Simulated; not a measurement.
**Taking charge from the 6s level of Pb³⁺ in fractions**

Aim: follow energy and eigenvalue as charge leaves the 6s level of Pb³⁺ bit by bit, and test Janak's theorem, Slater's transition state and the straight-line condition.

The numbers are computed with a radial shooting solver on a logarithmic mesh, Libxc functionals (scalar-relativistic Kohn-Sham, PBE, spin-polarised, spherical densities, point nucleus), except any that are marked as measured or tabulated.

## 1. The system

* element: lead (Z = 82)
* charge: +3
* electrons: 79
* configuration: [Xe] 4f14 5d10 6s(up 1, down 0)

A shell typed twice in an input gives spin up, then spin down.

## 2. Start: [Xe] 4f14 5d10 6s(up 1, down 0)

The run's settings:

```text
Z 82
configuration [Xe] 4f14 5d10 6s1 6s0
relativity scalar-relativistic
functional pbe,pbe
spin polarised
nucleus point
c 137.035999084
```

## 3. 0.125 electron removed from 6s

The run's settings:

```text
Z 82
configuration [Xe] 4f14 5d10 6s0.875 6s0
relativity scalar-relativistic
functional pbe,pbe
spin polarised
nucleus point
c 137.035999084
```

## 4. 0.25 electron removed from 6s

The run's settings:

```text
Z 82
configuration [Xe] 4f14 5d10 6s0.75 6s0
relativity scalar-relativistic
functional pbe,pbe
spin polarised
nucleus point
c 137.035999084
```

## 5. 0.375 electron removed from 6s

The run's settings:

```text
Z 82
configuration [Xe] 4f14 5d10 6s0.625 6s0
relativity scalar-relativistic
functional pbe,pbe
spin polarised
nucleus point
c 137.035999084
```

## 6. 0.5 electron removed from 6s

The run's settings:

```text
Z 82
configuration [Xe] 4f14 5d10 6s0.5 6s0
relativity scalar-relativistic
functional pbe,pbe
spin polarised
nucleus point
c 137.035999084
```

## 7. 0.625 electron removed from 6s

The run's settings:

```text
Z 82
configuration [Xe] 4f14 5d10 6s0.375 6s0
relativity scalar-relativistic
functional pbe,pbe
spin polarised
nucleus point
c 137.035999084
```

## 8. 0.75 electron removed from 6s

The run's settings:

```text
Z 82
configuration [Xe] 4f14 5d10 6s0.25 6s0
relativity scalar-relativistic
functional pbe,pbe
spin polarised
nucleus point
c 137.035999084
```

## 9. 0.875 electron removed from 6s

The run's settings:

```text
Z 82
configuration [Xe] 4f14 5d10 6s0.125 6s0
relativity scalar-relativistic
functional pbe,pbe
spin polarised
nucleus point
c 137.035999084
```

## 10. 1 electron removed from 6s

The run's settings:

```text
Z 82
configuration [Xe] 4f14 5d10 6s0 6s0
relativity scalar-relativistic
functional pbe,pbe
spin polarised
nucleus point
c 137.035999084
```

What does the calculation give? Wanted: for each run, removed; E − E(0); eigenvalue; E minus straight line.

As calculated:

```
removed (e)  E − E(0) (eV)  eigenvalue (eV)  E minus straight line (eV)
          0          0.000          -37.960                       0.000
      0.125          4.821          -39.201                      -0.548
       0.25          9.797          -40.446                      -0.941
      0.375         14.929          -41.697                      -1.178
        0.5         20.217          -42.953                      -1.258
      0.625         25.663          -44.215                      -1.181
       0.75         31.267          -45.481                      -0.946
      0.875         37.029          -46.751                      -0.552
          1         42.951          -48.021                       0.000
```

Removing the whole electron costs 42.951 eV, against 37.960 eV from minus the starting eigenvalue. Slater's transition state, half an electron removed, gives 42.953 eV. The trapezoid integral of minus the eigenvalue gives 42.967 eV over the range, against 42.951 eV from the energies (Janak's theorem; approximate here, since the scalar-relativistic density holds large components alone). The eigenvalue moves by 10.1 eV per electron. E bends below the straight line by 1.26 eV at 0.5 electron removed: the delocalisation error of the functional. NIST lists 42.333 eV (measured) for the ionisation energy of Pb³⁺.

**Sources of the measured values.**

From NIST: ionisation energy of Pb³⁺ 42.3326 eV.

Cost: 9 timed runs behind this took 0.32 to 0.33 s of wall time each (median 0.33 s), on one thread (processor not recorded).
